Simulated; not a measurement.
**SbPb: a line through a two-coordinate scan**

Aim: follow the energy of SbPb (Fm-3m, No. 225; 2 atoms in the cell) along one coordinate, volume per atom, with the other held at c/a of the conventional cell = 0.948.

Computed with an electronic-structure code (DFT LDA, scalar-relativistic, plane waves, PAW, unless a step's input says otherwise).

16 further runs of the same task are left out: 16 set aside as unsound or not needed.

### 1 The system as given

Symmetry: Fm-3m, No. 225, cubic system. The conventional cell has a = 6.203 Å, b = 6.203 Å, c = 6.203 Å, α = 90.00°, β = 90.00°, γ = 90.00°. Around Sb (site symmetry m-3m) lie 6 Pb at 3.10 Å. Pb (site symmetry m-3m) is surrounded by 6 Sb at 3.10 Å.

Coordinates:

```
Sb Pb
1.0
     0.00000    3.10144    3.10144
     3.10144    0.00000    3.10144
     3.10144    3.10144    0.00000
Sb Pb
1 1
Direct
  0.50000 0.50000 0.50000
  0.00000 0.00000 0.00000
```

It goes back to an entry of the Materials Project, which need not be the stable form.

It is the result of an earlier relaxation at this level (volume 29.83 Å³/atom; gap on the mesh: none (metal)).

### 2 Plan of the line

The energy is mapped over volume and the cell's shape.

The axes are (1) volume per atom: 7 values from 27.45 to 32.22 Å³; (2) c/a of the conventional cell: 7 values from 0.923 to 1.083.

Nothing else is relaxed (symmetry fixes all fractional coordinates). Energies count from the relaxed crystal. Points are written as (first, second).

### 3 Grid point (27.45 Å³, 0.948)

The input, input.yaml:

```yaml
crystal:
  lattice:
    - [0.0, 3.0706023212, 2.9109310005]
    - [3.0706023212, 0.0, 2.9109310005]
    - [3.0706023212, 3.0706023212, 0.0]
  atoms:
    - { symbol: Sb, position: [0.5, 0.5, 0.5] }
    - { symbol: Pb, position: [0.0, 0.0, 0.0] }
basis:
  ecutwfc: 420
kpoints:
  mp_grid: { grid: [14, 14, 14] }
hamiltonian:
  xc: lda
scf:
  occupations: { method: gaussian, width: 0.15 }
output:
  forces: true
  stress: true
  eigenvalues: true
```

On the command line:

```sh
$ dft run input.yaml --threads 1 --pin off --max-ram 2048MiB --backend cpu --events-out ev --progress --plain --runs-dir out
```

Standard output:

```text
Warning: RAYON_NUM_THREADS=1 ignored (pool sized by the plan → 1); use --threads N
Engine: dft, x86_64-unknown-linux-gnu
Pseudopotentials: kind: paw
Pseudopotential: Sb, paw, valence charge 15, recommended cutoff 420 eV (normal), Sb.paw
Pseudopotential: Pb, paw, valence charge 14, recommended cutoff 420 eV (normal), Pb.paw
Functional definition: SPW92
  exchange = slater_x
  correlation = pw_c
Crystal: 2 atoms, lattice volume = 54.892 Å³
Basis set: ecut = 420 eV, 1081 PW (Γ)
Bands: 19, of which v1, the nominal top of the filled ones, is band 15 counted from 1 (14 counted from 0)
Symmetry: 16 space group operations
Space group: I4/mmm (ITA 139), of the structure as read, at distance tolerance 3.8e-5 Å
k-points: 244 of 2744
Non-local potential: Sb, projectors of the file, l = 0: 2, l = 1: 2, l = 2: 2, l = 3: 2
Non-local potential: Pb, projectors of the file, l = 0: 2, l = 1: 2, l = 2: 2, l = 3: 2
PAW form: soft (Blöchl's): semilocal exchange-correlation on the pseudo side does not see the compensation charge
PAW frozen core: Sb, regenerated for the run's functional, and the local potential with it (the file was generated under x = pbe(κ = 0.804, μ = 0.2195149727645171), c = pbe(β = 0.06672455060314922))
PAW frozen core: Pb, regenerated for the run's functional, and the local potential with it (the file was generated under x = pbe(κ = 0.804, μ = 0.2195149727645171), c = pbe(β = 0.06672455060314922))
PAW one-centre angular grid: Sb, 590 points (default); XC on 64 Gauss nodes
PAW one-centre angular grid: Pb, 590 points (default); XC on 64 Gauss nodes
Initial density: superposition of atomic densities (neutral atoms: chi_scale 0, normalization atom), corrected by the library's trained network
Initial wavefunctions: pseudopotential atomic-orbital guess
Functional: x = slater, c = lda
SCF iter   1: F=—  HF=-17937.921110 eV  |F-HF|=—  |Δ(HF+E_count)|=         —  Δρ=6.00e-3  dr2=9.03e-3  ethr=1.77e-3  ⟨swp⟩=5.8  Hψ=23242  notcnv=0
preconditioner: auto → Kerker (q_TF=auto, 2.453 Å⁻¹)  [metal: Δε(μ)=0.003 eV  Ē_g=15.687 eV  σ=0.150 eV  W_gap=0.01  n_scr=14 (ndim 8)  ℏωp=21.8 eV  f_vac=0.000  D(μ)=0.98/eV (n_scr^D=0)]
SCF iter   2: F=—  HF=-17937.916966 eV  |F-HF|=—  |Δ(HF+E_count)|=   4.14e-3  Δρ=3.34e-3  dr2=2.72e-3  ethr=3.11e-5  ⟨swp⟩=2.0  Hψ=7693  notcnv=0
SCF iter   3: F=—  HF=-17937.916040 eV  |F-HF|=—  |Δ(HF+E_count)|=   9.26e-4  Δρ=4.34e-4  dr2=7.67e-5  ethr=9.39e-6  ⟨swp⟩=2.0  Hψ=7071  notcnv=0
SCF iter   4: F=—  HF=-17937.916030 eV  |F-HF|=—  |Δ(HF+E_count)|=   9.83e-6  Δρ=2.45e-4  dr2=1.50e-5  ethr=2.65e-7  ⟨swp⟩=2.0  Hψ=8155  notcnv=0
SCF iter   5: F=—  HF=-17937.916022 eV  |F-HF|=—  |Δ(HF+E_count)|=   8.17e-6  Δρ=9.06e-5  dr2=2.20e-6  ethr=5.18e-8  ⟨swp⟩=2.0  Hψ=7642  notcnv=0
SCF iter   6: F=-17937.916021 eV  HF=-17937.916021 eV  |F-HF|=2.36e-8  |Δ(HF+E_count)|=   8.17e-7  Δρ=1.02e-5  dr2=5.98e-8  ethr=3.45e-10  ⟨swp⟩=5.2  Hψ=24909  notcnv=0
SCF 1 converged in 6 iterations: F = -17937.916021 eV  dr2 = 5.98e-8
SCF converged after 6 iterations
Free energy (F): -17937.916021 eV
Harris-Foulkes:  -17937.916021 eV  (|F-HF|=2.36e-8)
Internal energy: -17937.904966 eV  (E = F + TS)
E sigma→0 (E₀):  -17937.910494 eV
Entropy (-TS):   -0.011055 eV (-5.528 meV/atom)
Fermi energy:    11.305124 eV
--- Per-component energies (eV) ---
  E_band       = -175.244288
  E_kinetic    = 502.973671
  E_local      = -2519.856499  (includes V_loc(G=0)·N_el)
  E_nonlocal   = 720.938636
  E_hartree    = 1094.653484
  E_xc         = -358.688687
  E_vxc        = -233.131918  (∫ρ·V_xc dr)
  E_paw        = -14531.323681  (= ΣΔE_a)
  E_vpaw       = -835.474092  (= ΣTr[D̂ρ^β])
  E_aug_tail   = 0.000044  (compensation charges beyond the density's cutoff)
  E_ewald      = -2847.083044
  E_core_change = 0.481110  (= ΣΔE_core)
  E_smearing   = -0.011055  (= −TS)
  E_closure    = 0.000000  (closes the sum)
  Σ components = -17937.916021   (vs F -17937.916021, Δ=0.00e0)
--- Forces (eV/Å), atoms counted from 1 ---
  atom   1  Sb     0.00000000    -0.00000000    -0.00000000
  atom   2  Pb     0.00000000    -0.00000000    -0.00000000
  max |Σ_I F_I| component: 1.39e-28 eV/Å
--- Stress (GPa, compression-positive) ---
        2.996057       0.000000      -0.000000
        0.000000       2.996057      -0.000000
       -0.000000      -0.000000      11.876855
  P = ⅓ Tr σ = 5.9563 GPa (59.563 kbar)
--- Band table (eV; the first three rows and the last of 244) ---
  k-point 0: bands = ["-17.4619", "-17.4242", "-17.4242", "-17.4088", "-17.3901", "-5.5855", "-5.5417", "-5.5417", "-5.5384", "-5.5033", "-1.4474", "7.9972", "9.9798", "10.7265", "10.7265", "15.6847", "15.6847", "17.2160", "17.2160"]
  k-point 1: bands = ["-17.4616", "-17.4240", "-17.4240", "-17.4086", "-17.3900", "-5.5882", "-5.5418", "-5.5410", "-5.5382", "-5.5027", "-1.3845", "7.5597", "10.1467", "10.7297", "10.9014", "15.3932", "15.4191", "16.8694", "17.1442"]
  k-point 2: bands = ["-17.4610", "-17.4235", "-17.4233", "-17.4081", "-17.3896", "-5.5959", "-5.5474", "-5.5393", "-5.5324", "-5.5009", "-1.1957", "6.6416", "10.3516", "10.7449", "11.3227", "14.7585", "14.8172", "16.2273", "16.9248"]
  k-point 243: bands = ["-17.4650", "-17.4155", "-17.4155", "-17.4044", "-17.3930", "-5.7470", "-5.5319", "-5.5084", "-5.4786", "-5.4786", "2.1288", "4.1182", "5.7811", "8.0921", "8.0921", "14.0196", "18.5691", "18.5691", "21.2124"]
```

Run time: 6.3 s. Hardware: 1 thread of Intel Xeon 6975P-C (Granite Rapids), shared host; peak memory 0.53 GiB.

That is 63 meV/atom from the zero.

### 4 The run at (28.24 Å³, 0.948)

Changes to input.yaml since step 3:

```diff
@@ -2,5 +2,5 @@
   lattice:
-    - [0.0, 3.0706023212, 2.9109310005]
-    - [3.0706023212, 0.0, 2.9109310005]
-    - [3.0706023212, 3.0706023212, 0.0]
+    - [0.0, 3.1000048297, 2.9388045786]
+    - [3.1000048297, 0.0, 2.9388045786]
+    - [3.1000048297, 3.1000048297, 0.0]
   atoms:
```

On the command line:

```sh
$ dft run input.yaml --threads 1 --pin off --max-ram 2048MiB --backend cpu --events-out ev --progress --plain --runs-dir out
```

Standard output:

```text
Warning: RAYON_NUM_THREADS=1 ignored (pool sized by the plan → 1); use --threads N
[... 7 set-up lines as earlier in the session ...]
Crystal: 2 atoms, lattice volume = 56.484 Å³
Basis set: ecut = 420 eV, 1105 PW (Γ)
Bands: 19, of which v1, the nominal top of the filled ones, is band 15 counted from 1 (14 counted from 0)
[... 2 set-up lines as earlier in the session ...]
k-points: 244 of 2744
[... 10 set-up lines as earlier in the session ...]
SCF iter   1: F=—  HF=-17937.969339 eV  |F-HF|=—  |Δ(HF+E_count)|=         —  Δρ=5.83e-3  dr2=8.62e-3  ethr=1.77e-3  ⟨swp⟩=5.9  Hψ=23270  notcnv=0
preconditioner: auto → Kerker (q_TF=auto, 2.441 Å⁻¹)  [metal: Δε(μ)=0.003 eV  Ē_g=15.551 eV  σ=0.150 eV  W_gap=0.01  n_scr=14 (ndim 8)  ℏωp=21.5 eV  f_vac=0.000  D(μ)=1.01/eV (n_scr^D=8)]
SCF iter   2: F=—  HF=-17937.965017 eV  |F-HF|=—  |Δ(HF+E_count)|=   4.32e-3  Δρ=3.30e-3  dr2=2.69e-3  ethr=2.97e-5  ⟨swp⟩=2.0  Hψ=7747  notcnv=0
SCF iter   3: F=—  HF=-17937.964117 eV  |F-HF|=—  |Δ(HF+E_count)|=   9.00e-4  Δρ=5.03e-4  dr2=9.84e-5  ethr=9.29e-6  ⟨swp⟩=2.0  Hψ=7194  notcnv=0
SCF iter   4: F=—  HF=-17937.964094 eV  |F-HF|=—  |Δ(HF+E_count)|=   2.30e-5  Δρ=2.51e-4  dr2=1.73e-5  ethr=3.39e-7  ⟨swp⟩=2.0  Hψ=8154  notcnv=0
SCF iter   5: F=—  HF=-17937.964086 eV  |F-HF|=—  |Δ(HF+E_count)|=   8.32e-6  Δρ=1.05e-4  dr2=3.18e-6  ethr=5.97e-8  ⟨swp⟩=2.0  Hψ=6914  notcnv=0
SCF iter   6: F=-17937.964085 eV  HF=-17937.964085 eV  |F-HF|=2.88e-8  |Δ(HF+E_count)|=   1.24e-6  Δρ=1.27e-5  dr2=7.13e-8  ethr=3.45e-10  ⟨swp⟩=5.2  Hψ=24617  notcnv=0
SCF 1 converged in 6 iterations: F = -17937.964085 eV  dr2 = 7.13e-8
SCF converged after 6 iterations
Free energy (F): -17937.964085 eV
Harris-Foulkes:  -17937.964085 eV  (|F-HF|=2.88e-8)
Internal energy: -17937.952644 eV  (E = F + TS)
E sigma→0 (E₀):  -17937.958364 eV
Entropy (-TS):   -0.011441 eV (-5.721 meV/atom)
Fermi energy:    10.827935 eV
--- Per-component energies (eV) ---
  E_band       = -187.230103
  E_kinetic    = 501.854208
  E_local      = -2561.106215  (includes V_loc(G=0)·N_el)
  E_nonlocal   = 720.774350
  E_hartree    = 1109.422594
  E_xc         = -358.224045
  E_vxc        = -232.526005  (∫ρ·V_xc dr)
  E_paw        = -14531.075275  (= ΣΔE_a)
  E_vpaw       = -835.076716  (= ΣTr[D̂ρ^β])
  E_aug_tail   = 0.000042  (compensation charges beyond the density's cutoff)
  E_ewald      = -2820.079414
  E_core_change = 0.481110  (= ΣΔE_core)
  E_smearing   = -0.011441  (= −TS)
  E_closure    = 0.000000  (closes the sum)
  Σ components = -17937.964085   (vs F -17937.964085, Δ=0.00e0)
--- Forces (eV/Å), atoms counted from 1 ---
  atom   1  Sb     0.00000000    -0.00000000     0.00000000
  atom   2  Pb     0.00000000    -0.00000000    -0.00000000
  max |Σ_I F_I| component: 1.35e-28 eV/Å
--- Stress (GPa, compression-positive) ---
        1.126088       0.000000      -0.000000
        0.000000       1.126088      -0.000000
       -0.000000      -0.000000       9.068517
  P = ⅓ Tr σ = 3.7736 GPa (37.736 kbar)
--- Band table (eV; the first three rows and the last of 244) ---
  k-point 0: bands = ["-17.8894", "-17.8550", "-17.8550", "-17.8392", "-17.8226", "-6.0059", "-5.9646", "-5.9646", "-5.9633", "-5.9306", "-1.6844", "7.3301", "9.5551", "10.2906", "10.2906", "15.1423", "15.1423", "16.7323", "16.7323"]
  k-point 1: bands = ["-17.8892", "-17.8548", "-17.8548", "-17.8391", "-17.8225", "-6.0083", "-5.9656", "-5.9640", "-5.9622", "-5.9301", "-1.6233", "6.9451", "9.7043", "10.2936", "10.4353", "14.8581", "14.8856", "16.3546", "16.6303"]
  k-point 2: bands = ["-17.8886", "-17.8544", "-17.8542", "-17.8386", "-17.8222", "-6.0151", "-5.9708", "-5.9623", "-5.9566", "-5.9284", "-1.4400", "6.0989", "9.9098", "10.3081", "10.8003", "14.2369", "14.3008", "15.6800", "16.4610"]
  k-point 243: bands = ["-17.8922", "-17.8474", "-17.8474", "-17.8354", "-17.8251", "-6.1486", "-5.9560", "-5.9362", "-5.9076", "-5.9076", "1.7395", "3.6330", "5.4997", "7.7453", "7.7453", "13.6157", "17.9078", "17.9078", "20.5584"]
```

Wall time 5.8 s (1 thread of Intel Xeon 6975P-C (Granite Rapids), shared host); peak memory 0.54 GiB.

That is 39 meV/atom from the zero.

### 5 The run at (29.83 Å³, 0.948)

Changes to input.yaml since step 4:

```diff
@@ -2,5 +2,5 @@
   lattice:
-    - [0.0, 3.1000048297, 2.9388045786]
-    - [3.1000048297, 0.0, 2.9388045786]
-    - [3.1000048297, 3.1000048297, 0.0]
+    - [0.0, 3.1571424918, 2.9929710822]
+    - [3.1571424918, 0.0, 2.9929710822]
+    - [3.1571424918, 3.1571424918, 0.0]
   atoms:
```

On the command line:

```sh
$ dft run input.yaml --threads 1 --pin off --max-ram 2048MiB --backend cpu --events-out ev --progress --plain --runs-dir out
```

Standard output:

```text
[... 32 lines left out ...]
SCF 1 converged in 7 iterations: F = -17938.002842 eV  dr2 = 4.37e-9
SCF converged after 7 iterations
Free energy (F): -17938.002842 eV
Harris-Foulkes:  -17938.002842 eV  (|F-HF|=2.11e-9)
Internal energy: -17937.990460 eV  (E = F + TS)
E sigma→0 (E₀):  -17937.996651 eV
Entropy (-TS):   -0.012382 eV (-6.191 meV/atom)
Fermi energy:    9.954128 eV
--- Per-component energies (eV) ---
  E_band       = -209.420024
  E_kinetic    = 499.864466
  E_local      = -2639.558595  (includes V_loc(G=0)·N_el)
  E_nonlocal   = 720.494665
  E_hartree    = 1137.769324
  E_xc         = -357.380788
  E_vxc        = -231.423804  (∫ρ·V_xc dr)
  E_paw        = -14530.618799  (= ΣΔE_a)
  E_vpaw       = -834.339120  (= ΣTr[D̂ρ^β])
  E_aug_tail   = 0.000043  (compensation charges beyond the density's cutoff)
  E_ewald      = -2769.041887
  E_core_change = 0.481110  (= ΣΔE_core)
  E_smearing   = -0.012382  (= −TS)
  E_closure    = 0.000000  (closes the sum)
  Σ components = -17938.002842   (vs F -17938.002842, Δ=0.00e0)
--- Forces (eV/Å), atoms counted from 1 ---
  atom   1  Sb     0.00000000     0.00000000     0.00000000
  atom   2  Pb    -0.00000000     0.00000000     0.00000000
  max |Σ_I F_I| component: 8.76e-29 eV/Å
--- Stress (GPa, compression-positive) ---
       -1.806936       0.000000      -0.000000
        0.000000      -1.806936      -0.000000
       -0.000000      -0.000000       4.541084
  P = ⅓ Tr σ = 0.3091 GPa (3.091 kbar)
--- Band table (eV; the first three rows and the last of 244) ---
  k-point 0: bands = ["-18.6804", "-18.6516", "-18.6516", "-18.6355", "-18.6222", "-6.7878", "-6.7536", "-6.7514", "-6.7514", "-6.7252", "-2.1237", "6.1095", "8.7761", "9.4890", "9.4890", "14.1376", "14.1376", "15.7017", "15.8442"]
  k-point 1: bands = ["-18.6803", "-18.6514", "-18.6514", "-18.6354", "-18.6221", "-6.7896", "-6.7547", "-6.7509", "-6.7500", "-6.7248", "-2.0659", "5.8043", "8.8970", "9.4918", "9.5907", "13.8669", "13.8980", "15.3438", "15.7312"]
  k-point 2: bands = ["-18.6799", "-18.6511", "-18.6510", "-18.6351", "-18.6219", "-6.7948", "-6.7587", "-6.7494", "-6.7454", "-6.7234", "-1.8929", "5.0843", "9.0976", "9.5053", "9.8629", "13.2713", "13.3465", "14.6600", "15.6097"]
  k-point 243: bands = ["-18.6827", "-18.6458", "-18.6458", "-18.6326", "-18.6241", "-6.8995", "-6.7455", "-6.7312", "-6.7048", "-6.7048", "1.0223", "2.7439", "4.9832", "7.1076", "7.1076", "12.8745", "16.6848", "16.6848", "19.2950"]
```

Run time: 6 s. Hardware: 1 thread of Intel Xeon 6975P-C (Granite Rapids), shared host; peak memory 0.55 GiB.

Energy on the map's scale: 20 meV/atom.

### 6 The run at (30.63 Å³, 0.948)

Changes to input.yaml since step 5:

```diff
@@ -2,5 +2,5 @@
   lattice:
-    - [0.0, 3.1571424918, 2.9929710822]
-    - [3.1571424918, 0.0, 2.9929710822]
-    - [3.1571424918, 3.1571424918, 0.0]
+    - [0.0, 3.1849559761, 3.0193382653]
+    - [3.1849559761, 0.0, 3.0193382653]
+    - [3.1849559761, 3.1849559761, 0.0]
   atoms:
@@ -20 +20,5 @@
   eigenvalues: true
+  write_density: true
+  write_potential: true
+  elf: true
+  volumetric_format: npy
```

On the command line:

```sh
$ dft run input.yaml --threads 1 --pin off --max-ram 2048MiB --backend cpu --events-out ev --progress --plain --runs-dir out
```

Standard output:

```text
Warning: RAYON_NUM_THREADS=1 ignored (pool sized by the plan → 1); use --threads N
[... 7 set-up lines as earlier in the session ...]
Crystal: 2 atoms, lattice volume = 61.256 Å³
Basis set: ecut = 420 eV, 1211 PW (Γ)
Bands: 19, of which v1, the nominal top of the filled ones, is band 15 counted from 1 (14 counted from 0)
[... 1 set-up line as earlier in the session ...]
Space group: I4/mmm (ITA 139), of the structure as read, at distance tolerance 3.9e-5 Å
k-points: 244 of 2744
[... 10 set-up lines as earlier in the session ...]
SCF iter   1: F=—  HF=-17938.004246 eV  |F-HF|=—  |Δ(HF+E_count)|=         —  Δρ=5.49e-3  dr2=8.23e-3  ethr=1.77e-3  ⟨swp⟩=5.9  Hψ=23223  notcnv=0
preconditioner: auto → Kerker (q_TF=auto, 2.409 Å⁻¹)  [metal: Δε(μ)=0.018 eV  Ē_g=15.184 eV  σ=0.150 eV  W_gap=0.07  n_scr=14 (ndim 8)  ℏωp=20.7 eV  f_vac=0.001  D(μ)=1.15/eV (n_scr^D=8)]
SCF iter   2: F=—  HF=-17937.999837 eV  |F-HF|=—  |Δ(HF+E_count)|=   4.41e-3  Δρ=3.12e-3  dr2=2.65e-3  ethr=2.84e-5  ⟨swp⟩=2.1  Hψ=7876  notcnv=0
SCF iter   3: F=—  HF=-17937.998997 eV  |F-HF|=—  |Δ(HF+E_count)|=   8.40e-4  Δρ=5.39e-4  dr2=1.19e-4  ethr=9.14e-6  ⟨swp⟩=2.0  Hψ=7275  notcnv=0
SCF iter   4: F=—  HF=-17937.998963 eV  |F-HF|=—  |Δ(HF+E_count)|=   3.46e-5  Δρ=2.70e-4  dr2=2.57e-5  ethr=4.11e-7  ⟨swp⟩=2.0  Hψ=8171  notcnv=0
SCF iter   5: F=—  HF=-17937.998952 eV  |F-HF|=—  |Δ(HF+E_count)|=   1.10e-5  Δρ=1.36e-4  dr2=6.42e-6  ethr=8.87e-8  ⟨swp⟩=2.0  Hψ=6084  notcnv=0
SCF iter   6: F=—  HF=-17937.998949 eV  |F-HF|=—  |Δ(HF+E_count)|=   2.71e-6  Δρ=2.08e-5  dr2=1.68e-7  ethr=2.21e-8  ⟨swp⟩=2.0  Hψ=8026  notcnv=0
SCF iter   7: F=-17937.998949 eV  HF=-17937.998949 eV  |F-HF|=3.97e-9  |Δ(HF+E_count)|=   3.52e-8  Δρ=3.78e-6  dr2=7.72e-9  ethr=3.45e-10  ⟨swp⟩=9.6  Hψ=31997  notcnv=0
SCF 1 converged in 7 iterations: F = -17937.998949 eV  dr2 = 7.72e-9
SCF converged after 7 iterations
Free energy (F): -17937.998949 eV
Harris-Foulkes:  -17937.998949 eV  (|F-HF|=3.97e-9)
Internal energy: -17937.985959 eV  (E = F + TS)
E sigma→0 (E₀):  -17937.992454 eV
Entropy (-TS):   -0.012990 eV (-6.495 meV/atom)
Fermi energy:    9.552403 eV
--- Per-component energies (eV) ---
  E_band       = -219.716847
  E_kinetic    = 498.979709
  E_local      = -2676.951585  (includes V_loc(G=0)·N_el)
  E_nonlocal   = 720.372911
  E_hartree    = 1151.396667
  E_xc         = -356.997978
  E_vxc        = -230.922221  (∫ρ·V_xc dr)
  E_paw        = -14530.406351  (= ΣΔE_a)
  E_vpaw       = -833.994041  (= ΣTr[D̂ρ^β])
  E_aug_tail   = 0.000042  (compensation charges beyond the density's cutoff)
  E_ewald      = -2744.860484
  E_core_change = 0.481110  (= ΣΔE_core)
  E_smearing   = -0.012990  (= −TS)
  E_closure    = 0.000000  (closes the sum)
  Σ components = -17937.998949   (vs F -17937.998949, Δ=0.00e0)
--- Forces (eV/Å), atoms counted from 1 ---
  atom   1  Sb     0.00000000     0.00000000     0.00000000
  atom   2  Pb     0.00000000     0.00000000     0.00000000
  max |Σ_I F_I| component: 6.31e-29 eV/Å
--- Stress (GPa, compression-positive) ---
       -2.947329       0.000000       0.000000
        0.000000      -2.947329       0.000000
        0.000000       0.000000       2.720792
  P = ⅓ Tr σ = -1.0580 GPa (-10.580 kbar)
--- Band table (eV; the first three rows and the last of 244) ---
  k-point 0: bands = ["-19.0468", "-19.0203", "-19.0203", "-19.0042", "-18.9923", "-7.1525", "-7.1222", "-7.1186", "-7.1186", "-7.0959", "-2.3280", "5.5492", "8.4179", "9.1194", "9.1194", "13.6710", "13.6710", "15.1973", "15.4351"]
  k-point 1: bands = ["-19.0467", "-19.0202", "-19.0201", "-19.0042", "-18.9922", "-7.1541", "-7.1231", "-7.1181", "-7.1174", "-7.0955", "-2.2718", "5.2749", "8.5273", "9.1221", "9.2055", "13.4065", "13.4395", "14.8599", "15.3271"]
  k-point 2: bands = ["-19.0464", "-19.0199", "-19.0198", "-19.0039", "-18.9921", "-7.1587", "-7.1265", "-7.1167", "-7.1134", "-7.0942", "-2.1036", "4.6097", "8.7233", "9.1352", "9.4402", "12.8231", "12.9042", "14.1843", "15.2170"]
  k-point 243: bands = ["-19.0489", "-19.0152", "-19.0152", "-19.0017", "-18.9940", "-7.2516", "-7.1140", "-7.1019", "-7.0763", "-7.0763", "0.6909", "2.3352", "4.7455", "6.8134", "6.8134", "12.5332", "16.1178", "16.1178", "18.6872"]
```

Run time: 9.2 s. Hardware: 1 thread of Intel Xeon 6975P-C (Granite Rapids), shared host; peak memory 0.54 GiB.

Axes a, b and c in the maps are those of this run's conventional cell (a, b, c = 4.504, 4.504, 6.039 Å).

Density in a lattice plane of the grid's cell (edges 4.50 and 6.04 Å, at 0.000 of the third edge), which holds Sb and Pb.

Values in e/Å³, 12 rows by 8 columns:
```
 4.58  1.88  0.29  0.07  0.05  0.07  0.29  1.88
 0.69  0.39  0.12  0.04  0.03  0.04  0.12  0.39
 0.28  0.19  0.08  0.04  0.02  0.04  0.08  0.19
 0.56  0.36  0.14  0.05  0.03  0.05  0.14  0.36
 6.04  1.55  0.28  0.08  0.05  0.08  0.28  1.55
21.75  4.34  0.39  0.10  0.05  0.10  0.39  4.34
 6.04  1.55  0.28  0.08  0.05  0.08  0.28  1.55
 0.56  0.36  0.14  0.05  0.03  0.05  0.14  0.36
 0.28  0.19  0.08  0.04  0.02  0.04  0.08  0.19
 0.69  0.39  0.12  0.04  0.03  0.04  0.12  0.39
 4.58  1.88  0.29  0.07  0.05  0.07  0.29  1.88
10.35  3.79  0.44  0.09  0.05  0.09  0.44  3.79
```
Columns run along the first of these edges and rows up along the second, over one cell in 8 and 12 even steps from the bottom left corner. Atoms in the plane (fractional): Sb at (0.00, 0.50), Pb at (0.00, 0.00).

ELF in the same plane.

Ten even steps from '0' (0.00) to '9' (0.51):
```
014776421112467741
457765321112356775
777654211011245677
666543110001134566
887643100000134678
999975210001257999
777898521012589877
235789741114798753
002689852125898620
001579952125997510
002689852125898620
235789741114798753
777898521012589877
999975210001257999
887643100000134678
666543110001134566
777654211011245677
457765321112356775
014776421112467741
002676432123467620
```
Columns run along the first of these edges and rows up along the second, over one cell in 18 and 20 even steps from the bottom left corner. Atoms in the plane (fractional): Sb at (0.00, 0.50), Pb at (0.00, 0.00).

Both are smooth fields of the valence electrons: close to the nuclei they are not physical.

Outside the cores ELF peaks at 0.54 on the Sb–Pb line, 1.3 Å from Sb; 0.52 beside Sb, off the lines to its neighbours, 1.4 Å from Sb.

Energy on the map's scale: 22 meV/atom.

[end of part 1 of 2]
